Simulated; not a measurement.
# Ti3O: further runs on the relaxed cell, part 2 of 4

The task, for Ti3O: compare with the cell as listed and measure the bulk modulus from energies at several volumes.

DFT r2SCAN, scalar-relativistic, plane waves, PAW.

## (4) Volume × 0.97

File input.yaml:

```yaml
crystal:
  lattice:
    - [5.0810359293, 0.0, 0.0]
    - [-2.5405179646, 4.4003061923, 0.0]
    - [0.0, 0.0, 9.3727157715]
  atoms:
    - { symbol: Ti, position: [0.3338941529, 1.0065450495, 0.1174051189] }
    - { symbol: Ti, position: [-0.0065450495, 0.3273491034, 0.1174051189] }
    - { symbol: Ti, position: [0.6726508966, 0.6661058471, 0.1174051189] }
    - { symbol: Ti, position: [-0.0065450495, 0.6661058471, 0.3825948811] }
    - { symbol: Ti, position: [0.6726508966, 1.0065450495, 0.3825948811] }
    - { symbol: Ti, position: [0.3338941529, 0.3273491034, 0.3825948811] }
    - { symbol: Ti, position: [0.6661058471, -0.0065450495, 0.8825948811] }
    - { symbol: Ti, position: [1.0065450495, 0.6726508966, 0.8825948811] }
    - { symbol: Ti, position: [0.3273491034, 0.3338941529, 0.8825948811] }
    - { symbol: Ti, position: [1.0065450495, 0.3338941529, 0.6174051189] }
    - { symbol: Ti, position: [0.3273491034, -0.0065450495, 0.6174051189] }
    - { symbol: Ti, position: [0.6661058471, 0.6726508966, 0.6174051189] }
    - { symbol: O, position: [0.6666666667, 0.3333333333, 0.25] }
    - { symbol: O, position: [0.3333333333, 0.6666666667, 0.75] }
    - { symbol: O, position: [0.0, 0.0, 0.25] }
    - { symbol: O, position: [0.0, 0.0, 0.75] }
basis:
  ecutwfc: 500
kpoints:
  mp_grid: { grid: [12, 12, 4] }
hamiltonian:
  xc: r2scan
scf:
  occupations: { method: gaussian, width: 0.1 }
output:
  forces: true
  stress: true
  eigenvalues: true
relax:
  adjacent_minimum: "off"
  f_tol: 0.01
  max_steps: 30
  cell: { stress_tol: 0.1, fix: [volume] }
```

Command:

```bash
$ dft run input.yaml --threads 4 --pin off --max-ram 10240MiB --backend cpu --events-out ev --progress --plain --runs-dir out
```

The log of the run:

```text
Warning: RAYON_NUM_THREADS=4 ignored (pool sized by the plan → 4); use --threads N
[... 10 set-up lines as earlier in the session ...]
Crystal: 16 atoms, lattice volume = 209.556 Å³
Basis set: ecut = 500 eV, 5339 PW (Γ), exchange–correlation on 160×160×288 points (64 copies of the dense FFT grid, shifted against one another)
Bands: 101, of which v1, the nominal top of the filled ones, is band 84 counted from 1 (83 counted from 0)
[... 1 set-up line as earlier in the session ...]
Space group: P-31c (ITA 163), of the structure as read, at distance tolerance 5.9e-5 Å
k-points: 69 of 576
[... 10 set-up lines as earlier in the session ...]
SCF iter   1: F=—  HF=-32340.318682 eV  |F-HF|=—  |Δ(HF+E_count)|=         —  Δρ=1.92e-2  dr2=7.27e-1  dr2_τ=5.22e-1  ethr=1.77e-3  ⟨swp⟩=6.7  Hψ=28155  notcnv=0
preconditioner: auto → Kerker (q_TF=auto, 2.630 Å⁻¹)  [metal: Δε(μ)=0.013 eV  Ē_g=5.267 eV  σ=0.100 eV  W_gap=0.08  n_scr=66 (ndim 8)  ℏωp=20.5 eV  f_vac=0.000  D(μ)=8.32/eV (n_scr^D=66)]
SCF iter   2: F=—  HF=-32340.878538 eV  |F-HF|=—  |Δ(HF+E_count)|=   5.60e-1  Δρ=7.33e-3  dr2=9.42e-2  dr2_τ=1.00e-2  ethr=4.33e-4  ⟨swp⟩=2.0  Hψ=13640  notcnv=0  defer=563
SCF iter   3: F=—  HF=-32340.880833 eV  |F-HF|=—  |Δ(HF+E_count)|=   2.30e-3  Δρ=3.29e-3  dr2=1.51e-2  dr2_τ=1.40e-3  ethr=5.61e-5  ⟨swp⟩=2.0  Hψ=8629  notcnv=0  defer=563
SCF iter   4: F=—  HF=-32340.886153 eV  |F-HF|=—  |Δ(HF+E_count)|=   5.32e-3  Δρ=1.16e-3  dr2=2.61e-3  dr2_τ=2.29e-4  ethr=9.00e-6  ⟨swp⟩=2.0  Hψ=8908  notcnv=0  defer=563
SCF iter   5: F=—  HF=-32340.885892 eV  |F-HF|=—  |Δ(HF+E_count)|=   2.61e-4  Δρ=2.76e-4  dr2=3.07e-4  dr2_τ=1.41e-5  ethr=1.55e-6  ⟨swp⟩=2.0  Hψ=8416  notcnv=0  defer=563
SCF iter   6: F=—  HF=-32340.885900 eV  |F-HF|=—  |Δ(HF+E_count)|=   8.26e-6  Δρ=1.37e-4  dr2=5.27e-5  dr2_τ=1.74e-6  ethr=1.83e-7  ⟨swp⟩=2.0  Hψ=8776  notcnv=0  defer=563
SCF iter   7: F=—  HF=-32340.886023 eV  |F-HF|=—  |Δ(HF+E_count)|=   1.23e-4  Δρ=4.05e-5  dr2=2.97e-6  dr2_τ=4.09e-7  ethr=3.13e-8  ⟨swp⟩=2.0  Hψ=9285  notcnv=0  defer=563
SCF iter   8: F=—  HF=-32340.886023 eV  |F-HF|=—  |Δ(HF+E_count)|=   1.40e-7  Δρ=1.70e-5  dr2=4.91e-7  dr2_τ=7.97e-8  ethr=1.77e-9  ⟨swp⟩=2.0  Hψ=8921  notcnv=0  defer=563
SCF iter   9: F=-32340.886023 eV  HF=-32340.886023 eV  |F-HF|=4.79e-9  |Δ(HF+E_count)|=   6.95e-9  Δρ=3.36e-6  dr2=2.58e-8  dr2_τ=1.23e-9  ethr=5.95e-11  ⟨swp⟩=12.0  Hψ=28281  notcnv=0
SCF 1 converged in 9 iterations: F = -32340.886023 eV  dr2 = 2.58e-8
relax step   1: F+E_penalty+E_count = -32340.88602284 eV  Δ(F+E_penalty+E_count) = +0.000e0 eV  max|allowed force component| = 1.091e-1 eV/Å  Δτ_max = 0.0000 Å  P = +5.619 GPa  Ω = 209.556 Å³  fix = [volume]  reactions: volume +5.619 GPa  (9 SCF iters, dr2 threshold 1.00e-7 eV, accepted)
Initial density: handed on by an earlier stage of this run
Initial wavefunctions: those handed on with the density
iter 1 solved again at ethr=5.00e-6 eV; its pass at ethr=3.10e-3 eV (dr2=8.40e-3 eV) is discarded
SCF iter   1: F=—  HF=-32340.840302 eV  |F-HF|=—  |Δ(HF+E_count)|=         —  Δρ=1.63e-3  dr2=7.73e-3  dr2_τ=8.79e-2  ethr=5.00e-6  ⟨swp⟩=2.1  Hψ=28794  notcnv=0
preconditioner: auto → Kerker (q_TF=auto, 2.630 Å⁻¹)  [metal: Δε(μ)=0.014 eV  Ē_g=5.053 eV  σ=0.100 eV  W_gap=0.08  n_scr=66 (ndim 8)  ℏωp=20.5 eV  f_vac=0.000  D(μ)=8.36/eV (n_scr^D=68)]
SCF iter   2: F=—  HF=-32340.888888 eV  |F-HF|=—  |Δ(HF+E_count)|=   4.86e-2  Δρ=7.90e-4  dr2=2.41e-3  dr2_τ=4.70e-5  ethr=4.60e-6  ⟨swp⟩=2.0  Hψ=12796  notcnv=0
SCF iter   3: F=—  HF=-32340.888544 eV  |F-HF|=—  |Δ(HF+E_count)|=   3.44e-4  Δρ=3.33e-4  dr2=4.81e-4  dr2_τ=1.28e-5  ethr=1.44e-6  ⟨swp⟩=2.0  Hψ=8325  notcnv=0
SCF iter   4: F=—  HF=-32340.888631 eV  |F-HF|=—  |Δ(HF+E_count)|=   8.73e-5  Δρ=1.39e-4  dr2=6.11e-5  dr2_τ=4.44e-6  ethr=2.86e-7  ⟨swp⟩=2.0  Hψ=8425  notcnv=0
SCF iter   5: F=—  HF=-32340.888620 eV  |F-HF|=—  |Δ(HF+E_count)|=   1.07e-5  Δρ=7.85e-5  dr2=9.36e-6  dr2_τ=9.04e-7  ethr=3.64e-8  ⟨swp⟩=2.0  Hψ=9432  notcnv=0
SCF iter   6: F=-32340.888622 eV  HF=-32340.888621 eV  |F-HF|=1.50e-7  |Δ(HF+E_count)|=   1.18e-6  Δρ=2.10e-5  dr2=6.41e-7  dr2_τ=6.79e-8  ethr=4.43e-10  ⟨swp⟩=6.2  Hψ=29521  notcnv=0
SCF 2 converged in 6 iterations: F = -32340.888622 eV  dr2 = 6.41e-7
relax step   2: F+E_penalty+E_count = -32340.88862151 eV  Δ(F+E_penalty+E_count) = -2.599e-3 eV  max|allowed force component| = 6.073e-2 eV/Å  Δτ_max = 0.0110 Å  P = +5.275 GPa  Ω = 209.556 Å³  energy of the carried Pulay correction = +9.237e-15 eV  fix = [volume]  reactions: volume +5.275 GPa  (6 SCF iters, dr2 threshold 7.44e-7 eV, accepted)
iter 1 solved again at ethr=1.79e-6 eV; its pass at ethr=3.10e-3 eV (dr2=3.00e-3 eV) is discarded
SCF iter   1: F=—  HF=-32340.882106 eV  |F-HF|=—  |Δ(HF+E_count)|=         —  Δρ=8.04e-4  dr2=2.81e-3  dr2_τ=1.60e-2  ethr=1.79e-6  ⟨swp⟩=2.0  Hψ=27112  notcnv=0
preconditioner: auto → Kerker (q_TF=auto, 2.630 Å⁻¹)  [metal: Δε(μ)=0.003 eV  Ē_g=5.063 eV  σ=0.100 eV  W_gap=0.02  n_scr=66 (ndim 8)  ℏωp=20.5 eV  f_vac=0.000  D(μ)=8.13/eV (n_scr^D=66)]
SCF iter   2: F=—  HF=-32340.891018 eV  |F-HF|=—  |Δ(HF+E_count)|=   8.91e-3  Δρ=4.04e-4  dr2=9.34e-4  dr2_τ=1.30e-5  ethr=1.67e-6  ⟨swp⟩=2.0  Hψ=11662  notcnv=0
SCF iter   3: F=—  HF=-32340.890859 eV  |F-HF|=—  |Δ(HF+E_count)|=   1.59e-4  Δρ=1.69e-4  dr2=1.52e-4  dr2_τ=3.88e-6  ethr=5.56e-7  ⟨swp⟩=2.0  Hψ=8354  notcnv=0
SCF iter   4: F=—  HF=-32340.891060 eV  |F-HF|=—  |Δ(HF+E_count)|=   2.01e-4  Δρ=6.82e-5  dr2=1.14e-5  dr2_τ=4.35e-7  ethr=9.02e-8  ⟨swp⟩=2.0  Hψ=8389  notcnv=0
SCF iter   5: F=—  HF=-32340.891059 eV  |F-HF|=—  |Δ(HF+E_count)|=   7.87e-7  Δρ=3.07e-5  dr2=1.57e-6  dr2_τ=1.67e-7  ethr=6.76e-9  ⟨swp⟩=2.0  Hψ=9179  notcnv=0
SCF iter   6: F=-32340.891059 eV  HF=-32340.891059 eV  |F-HF|=1.97e-8  |Δ(HF+E_count)|=   2.51e-7  Δρ=1.04e-5  dr2=1.78e-7  dr2_τ=1.99e-8  ethr=1.37e-10  ⟨swp⟩=5.2  Hψ=26835  notcnv=0
SCF 3 converged in 6 iterations: F = -32340.891059 eV  dr2 = 1.78e-7
relax step   3: F+E_penalty+E_count = -32340.89105935 eV  Δ(F+E_penalty+E_count) = -2.438e-3 eV  max|allowed force component| = 1.933e-2 eV/Å  Δτ_max = 0.0047 Å  P = +5.375 GPa  Ω = 209.556 Å³  energy of the carried Pulay correction = +1.611e-15 eV  fix = [volume]  reactions: volume +5.375 GPa  (6 SCF iters, dr2 threshold 2.30e-7 eV, accepted)
[... 9 lines left out ...]
relax step   4: F+E_penalty+E_count = -32340.89119350 eV  Δ(F+E_penalty+E_count) = -1.341e-4 eV  max|allowed force component| = 5.981e-3 eV/Å  Δτ_max = 0.0008 Å  P = +5.368 GPa  Ω = 209.556 Å³  energy of the carried Pulay correction = +6.584e-15 eV  fix = [volume]  reactions: volume +5.368 GPa  (6 SCF iters, dr2 threshold 2.33e-8 eV, accepted)
Initial wavefunctions: pseudopotential atomic-orbital guess (no wavefunctions were taken with the density)
iter 1 solved again at ethr=4.20e-7 eV; its pass at ethr=3.10e-3 eV (dr2=7.06e-4 eV) is discarded
SCF iter   1: F=—  HF=-32340.891012 eV  |F-HF|=—  |Δ(HF+E_count)|=         —  Δρ=4.33e-5  dr2=7.83e-8  dr2_τ=1.60e-8  ethr=4.20e-7  ⟨swp⟩=3.1  Hψ=42124  notcnv=0
eigensolver tolerance schedule: the retry pair's looser diagonalisation over-reported the residual by 9017.44 of it (diagonalisation noise at an unbounded share of the residual, at the tolerance the schedule requests for it); recorded, not acted on — ethr = c·dr2/N_el stays at c = 1.0e-1
preconditioner: auto → Kerker (q_TF=auto, 2.630 Å⁻¹)  [metal: Δε(μ)=0.001 eV  Ē_g=5.061 eV  σ=0.100 eV  W_gap=0.01  n_scr=66 (ndim 8)  ℏωp=20.5 eV  f_vac=0.000  D(μ)=8.14/eV (n_scr^D=66)]
SCF iter   2: F=—  HF=-32340.891192 eV  |F-HF|=—  |Δ(HF+E_count)|=   1.80e-4  Δρ=2.20e-5  dr2=2.28e-8  dr2_τ=3.80e-7  ethr=4.66e-11  ⟨swp⟩=3.2  Hψ=14503  notcnv=0
SCF iter   3: F=—  HF=-32340.891196 eV  |F-HF|=—  |Δ(HF+E_count)|=   3.54e-6  Δρ=1.15e-6  dr2=1.76e-9  dr2_τ=6.28e-10  ethr=1.36e-11  ⟨swp⟩=2.0  Hψ=12010  notcnv=0
SCF iter   4: F=-32340.891196 eV  HF=-32340.891196 eV  |F-HF|=3.13e-10  |Δ(HF+E_count)|=   4.20e-9  Δρ=4.81e-7  dr2=4.18e-10  dr2_τ=8.75e-11  ethr=1.00e-12  ⟨swp⟩=7.9  Hψ=24258  notcnv=0
SCF 5 converged in 4 iterations: F = -32340.891196 eV  dr2 = 4.18e-10
relax step   5: F+E_penalty+E_count = -32340.89119562 eV  Δ(F+E_penalty+E_count) = -2.124e-6 eV  max|allowed force component| = 5.992e-3 eV/Å  Δτ_max = 0.0000 Å  P = +5.368 GPa  Ω = 209.556 Å³  fix = [volume]  reactions: volume +5.368 GPa  stress off target by 6.51e-3 GPa on what of the cell is left free  SCF on the basis re-selected at this cell (its energy is not comparable with the rows above)  (4 SCF iters)
basis re-selected at this cell: Δ(F+E_penalty+E_count) = -2.124e-6 eV, ΔP = -0.000 GPa vs the last step (what re-selecting the basis moved, of the pressure what is left beyond the Pulay correction that the steps carried, after the strain that the cell walked since its last selection, with what the two solves' SCF thresholds leave and, on support functions, any second-order correction that the steps lacked; it is no measure of the basis error at this ecutwfc). This SCF's stress stands 6.51e-3 GPa from its target on what of the cell is left free (relax.cell.stress_tol is 1.00e-1 GPa) and its largest allowed force component is 5.99e-3 eV/Å (relax.f_tol is 1.00e-2 eV/Å): within both
SCF converged after 4 iterations
Free energy (F): -32340.891196 eV
Harris-Foulkes:  -32340.891196 eV  (|F-HF|=3.13e-10)
Internal energy: -32340.850518 eV  (E = F + TS)
E sigma→0 (E₀):  -32340.870857 eV
Entropy (-TS):   -0.040678 eV (-2.542 meV/atom)
Fermi energy:    15.062466 eV
--- Per-component energies (eV) ---
  E_band       = -1796.901497
  E_kinetic    = 4004.240285
  E_local      = -10328.717104  (includes V_loc(G=0)·N_el)
  E_nonlocal   = 273.232463
  E_hartree    = 4230.335624
  E_xc         = -1420.936260
  E_vxc        = -2032.342774  (∫ρ·V_xc dr)
  E_paw        = -13321.960880  (= ΣΔE_a)
  E_vpaw       = -2309.995747  (= ΣTr[D̂ρ^β])
  E_aug_tail   = 0.005081  (compensation charges beyond the density's cutoff)
  E_vtau       = 136.005176  (kinetic-family band-sum trace: ∫τ·v_τ [+ j·A + Jᵃ·Aᵃ] dr)
  E_ewald      = -15773.880479
  E_core_change = -3.169249  (= ΣΔE_core)
  E_smearing   = -0.040678  (= −TS)
  E_closure    = 0.000000  (closes the sum)
  Σ components = -32340.891196   (vs F -32340.891196, Δ=0.00e0)
--- Forces (eV/Å), atoms counted from 1 ---
  atom   1  Ti     0.00134081    -0.00281008    -0.00599197
  atom   2  Ti     0.00176320     0.00256622    -0.00599197
  atom   3  Ti    -0.00310401     0.00024387    -0.00599197
  atom   4  Ti     0.00310401     0.00024387     0.00599197
  atom   5  Ti    -0.00134081    -0.00281008     0.00599197
  atom   6  Ti    -0.00176320     0.00256622     0.00599197
  atom   7  Ti    -0.00134081     0.00281008     0.00599197
  atom   8  Ti    -0.00176320    -0.00256622     0.00599197
  atom   9  Ti     0.00310401    -0.00024387     0.00599197
  atom  10  Ti    -0.00310401    -0.00024387    -0.00599197
  atom  11  Ti     0.00134081     0.00281008    -0.00599197
  atom  12  Ti     0.00176320    -0.00256622    -0.00599197
  atom  13  O     -0.00000000    -0.00000000     0.00000000
  atom  14  O      0.00000000     0.00000000     0.00000000
  atom  15  O      0.00000000     0.00000000     0.00000000
  atom  16  O     -0.00000000    -0.00000000     0.00000000
  max |Σ_I F_I| component: 4.58e-17 eV/Å
--- Stress (GPa, compression-positive) ---
        5.364683       0.000000       0.000000
        0.000000       5.364683      -0.000000
        0.000000      -0.000000       5.374453
  P = ⅓ Tr σ = 5.3679 GPa (53.679 kbar)
--- Band table (eV; the first three rows and the last of 69) ---
  k-point 0: bands = ["-44.3147", "-44.2668", "-44.2090", "-44.1602", "-44.1502", "-44.1502", "-44.1471", "-44.1471", "-44.1465", "-44.1465", "-44.1434", "-44.1434", "-20.0148", "-19.7883", "-19.7479", "-19.7479", "-19.7443", "-19.6918", "-19.6918", "-19.6491", "-19.6490", "-19.5981", "-19.5782", "-19.5782", "-19.5575", "-19.5384", "-19.5384", "-19.4325", "-19.4245", "-19.4245", "-19.4219", "-19.3854", "-19.3601", "-19.3601", "-19.3336", "-19.2651", "-19.2651", "-19.2404", "-19.2404", "-19.1723", "-19.1723", "-19.1601", "-19.1601", "-19.1184", "-19.1164", "-19.1164", "-19.0967", "-19.0967", "-7.3169", "-7.2694", "-7.0085", "-7.0014", "6.7858", "7.0770", "7.0770", "7.1124", "7.1124", "7.1369", "7.7437", "7.7849", "7.9135", "7.9135", "7.9272", "7.9272", "10.0238", "12.0232", "12.1672", "13.2200", "13.2862", "13.3455", "13.5985", "13.5985", "13.6592", "13.7647", "13.7647", "14.0362", "14.1734", "14.2951", "14.2951", "14.3156", "14.3156", "14.4577", "14.8998", "14.8998", "15.1048", "15.1048", "15.5482", "15.5482", "15.8038", "15.8327", "16.0126", "16.0126", "16.5793", "16.5793", "16.5798", "16.5798", "16.9341", "16.9341", "16.9466", "16.9910", "17.0777"]
  k-point 1: bands = ["-44.3097", "-44.2777", "-44.1980", "-44.1653", "-44.1500", "-44.1500", "-44.1481", "-44.1481", "-44.1455", "-44.1455", "-44.1437", "-44.1437", "-19.9866", "-19.7962", "-19.7793", "-19.7329", "-19.7329", "-19.7292", "-19.6817", "-19.6817", "-19.6118", "-19.6118", "-19.6042", "-19.5734", "-19.5687", "-19.5687", "-19.5484", "-19.4402", "-19.4096", "-19.3873", "-19.3873", "-19.3577", "-19.3290", "-19.3290", "-19.3200", "-19.2804", "-19.2804", "-19.2477", "-19.2477", "-19.1742", "-19.1742", "-19.1661", "-19.1661", "-19.1481", "-19.1130", "-19.1130", "-19.0992", "-19.0992", "-7.3099", "-7.2763", "-7.0075", "-7.0024", "6.8292", "7.0754", "7.0825", "7.0825", "7.1075", "7.1075", "7.7494", "7.7784", "7.9151", "7.9151", "7.9247", "7.9247", "10.2076", "11.3613", "12.7641", "13.2237", "13.3360", "13.3716", "13.6014", "13.6605", "13.6605", "13.8086", "13.8086", "13.8986", "14.1635", "14.1635", "14.1976", "14.2258", "14.2258", "14.3957", "14.9867", "14.9867", "15.1137", "15.1137", "15.6102", "15.6102", "15.8294", "15.8380", "15.9539", "15.9539", "16.5231", "16.5231", "16.7833", "16.7833", "17.0226", "17.0226", "17.0509", "17.0509", "17.0659"]
  k-point 2: bands = ["-44.2960", "-44.2960", "-44.1794", "-44.1794", "-44.1492", "-44.1492", "-44.1492", "-44.1492", "-44.1444", "-44.1444", "-44.1444", "-44.1444", "-19.9073", "-19.9073", "-19.7563", "-19.7563", "-19.6944", "-19.6944", "-19.6944", "-19.6944", "-19.6180", "-19.6180", "-19.6180", "-19.6180", "-19.5976", "-19.5976", "-19.4803", "-19.4803", "-19.3770", "-19.3770", "-19.3272", "-19.3272", "-19.3272", "-19.3272", "-19.2766", "-19.2766", "-19.2766", "-19.2766", "-19.2279", "-19.2279", "-19.1740", "-19.1740", "-19.1740", "-19.1740", "-19.1057", "-19.1057", "-19.1057", "-19.1057", "-7.2931", "-7.2931", "-7.0050", "-7.0050", "6.9436", "6.9436", "7.0952", "7.0952", "7.0952", "7.0952", "7.7635", "7.7635", "7.9194", "7.9194", "7.9194", "7.9194", "10.6947", "10.6947", "13.1503", "13.1503", "13.4566", "13.4566", "13.5841", "13.5841", "13.8067", "13.8067", "13.8067", "13.8067", "14.0755", "14.0755", "14.0755", "14.0755", "14.2764", "14.2764", "15.0868", "15.0868", "15.0868", "15.0868", "15.7722", "15.7722", "15.7722", "15.7722", "15.8480", "15.8480", "16.8021", "16.8021", "16.8021", "16.8021", "16.9418", "16.9418", "16.9418", "16.9418", "17.2630"]
  k-point 68: bands = ["-44.2226", "-44.2174", "-44.2174", "-44.2040", "-44.1984", "-44.1984", "-44.1561", "-44.1529", "-44.1529", "-44.1373", "-44.1348", "-44.1348", "-19.8957", "-19.8268", "-19.8268", "-19.7485", "-19.7485", "-19.7193", "-19.6905", "-19.6765", "-19.6765", "-19.6533", "-19.6068", "-19.5628", "-19.5628", "-19.4561", "-19.4561", "-19.3984", "-19.3856", "-19.3856", "-19.3402", "-19.3360", "-19.3360", "-19.2949", "-19.2949", "-19.2945", "-19.2495", "-19.2495", "-19.2288", "-19.2288", "-19.2248", "-19.1872", "-19.1872", "-19.1855", "-19.1552", "-19.1409", "-19.1409", "-19.1326", "-7.1506", "-7.1506", "-7.1337", "-7.1130", "6.6958", "6.6958", "7.3244", "7.4163", "7.4163", "7.4510", "7.5173", "7.5173", "7.5231", "7.5630", "8.2443", "8.2443", "12.1294", "12.1294", "12.6188", "12.6610", "12.6610", "12.7286", "13.1579", "13.1579", "13.3517", "13.3567", "13.3567", "13.9518", "13.9518", "13.9829", "14.2469", "14.3236", "14.3236", "14.4441", "14.4976", "14.4976", "14.9027", "15.2422", "15.2422", "16.1225", "16.1225", "16.2157", "16.2392", "16.2800", "16.2800", "16.3890", "16.6230", "16.6230", "16.9842", "17.1532", "17.1532", "17.3539", "17.5184"]
--- Relaxed structure (4 steps of the walk, 4 accepted, 1 SCFs on fresh bases) ---
  F+E_penalty+E_count = -32340.89119562 eV   max|allowed force component| = 5.992e-3 eV/Å   (the final SCF, on the basis selected at the relaxed cell)
  cell:  # Å, volume = 209.5562 Å³
    - [5.078911784153206, -2.8855556923088086e-11, -1.362120132063064e-19]
    - [-2.5394558920516137, 4.398466628671252, 9.533353224716817e-33]
    - [-2.5126303025942225e-19, -1.4506677815575484e-19, 9.380557282728086]
  atoms:
    - { symbol: Ti, position: [0.33381835671846893, 1.0052075179816355, 0.1171916199028521] }
    - { symbol: Ti, position: [-0.0052075179816358785, 0.3286108387368332, 0.1171916199028521] }
    - { symbol: Ti, position: [0.6713891612631668, 0.666181643281531, 0.1171916199028521] }
    - { symbol: Ti, position: [-0.0052075179816359896, 0.6661816432815308, 0.38280838009714785] }
    - { symbol: Ti, position: [0.6713891612631665, 1.0052075179816355, 0.38280838009714785] }
    - { symbol: Ti, position: [0.33381835671846904, 0.3286108387368332, 0.38280838009714785] }
    - { symbol: Ti, position: [0.666181643281531, -0.0052075179816358525, 0.8828083800971479] }
    - { symbol: Ti, position: [1.0052075179816358, 0.6713891612631667, 0.8828083800971479] }
    - { symbol: Ti, position: [0.32861083873683317, 0.3338183567184691, 0.8828083800971479] }
    - { symbol: Ti, position: [1.0052075179816358, 0.3338183567184691, 0.6171916199028522] }
    - { symbol: Ti, position: [0.32861083873683317, -0.0052075179816358525, 0.6171916199028522] }
    - { symbol: Ti, position: [0.6661816432815308, 0.6713891612631668, 0.6171916199028522] }
    - { symbol: O, position: [0.6666666666666666, 0.33333333333333337, 0.25] }
    - { symbol: O, position: [0.33333333333333326, 0.6666666666666667, 0.75] }
    - { symbol: O, position: [-3.261941652639946e-20, -4.273368853728914e-20, 0.25] }
    - { symbol: O, position: [-3.2619416526399204e-20, -4.2733688537289275e-20, 0.75] }
```

Run time: 6.7 min. Hardware: 4 threads of Intel Xeon at 2.50GHz (Skylake/Cascade Lake), shared host; peak memory 2.2 GiB.

The steps of the relaxation:

```
step  energy from step 1 (eV/cell)  largest force component (eV/Å)  pressure (GPa)  volume (Å³)
   1                        0.0000                          0.1091            5.62       209.56
   2                       -0.0026                          0.0607            5.28       209.56
   3                       -0.0050                          0.0193            5.37       209.56
   4                       -0.0052                          0.0060            5.37       209.56
   5                       -0.0052                          0.0060            5.37       209.56
```

Step 1 is the start. Step 5 repeats the geometry before it on a plane-wave basis chosen anew for that cell, so its energy need not be comparable with the rows above.

|  | before | after | change |
| --- | --- | --- | --- |
| a (Å) | 5.081 | 5.079 | 0.0 % |
| b (Å) | 5.081 | 5.079 | 0.0 % |
| c (Å) | 9.373 | 9.381 | +0.1 % |
| volume (Å³/atom) | 13.10 | 13.10 | 0.0 % |
| shortest distance (Å) | 2.086 | 2.090 | +0.2 % |
| space group (0.01 Å) | P-31c | P-31c | same |

The run keeps the 12 symmetry operations of the start, so it could not have lowered the symmetry.

(Part 2 of 4 ends here.)
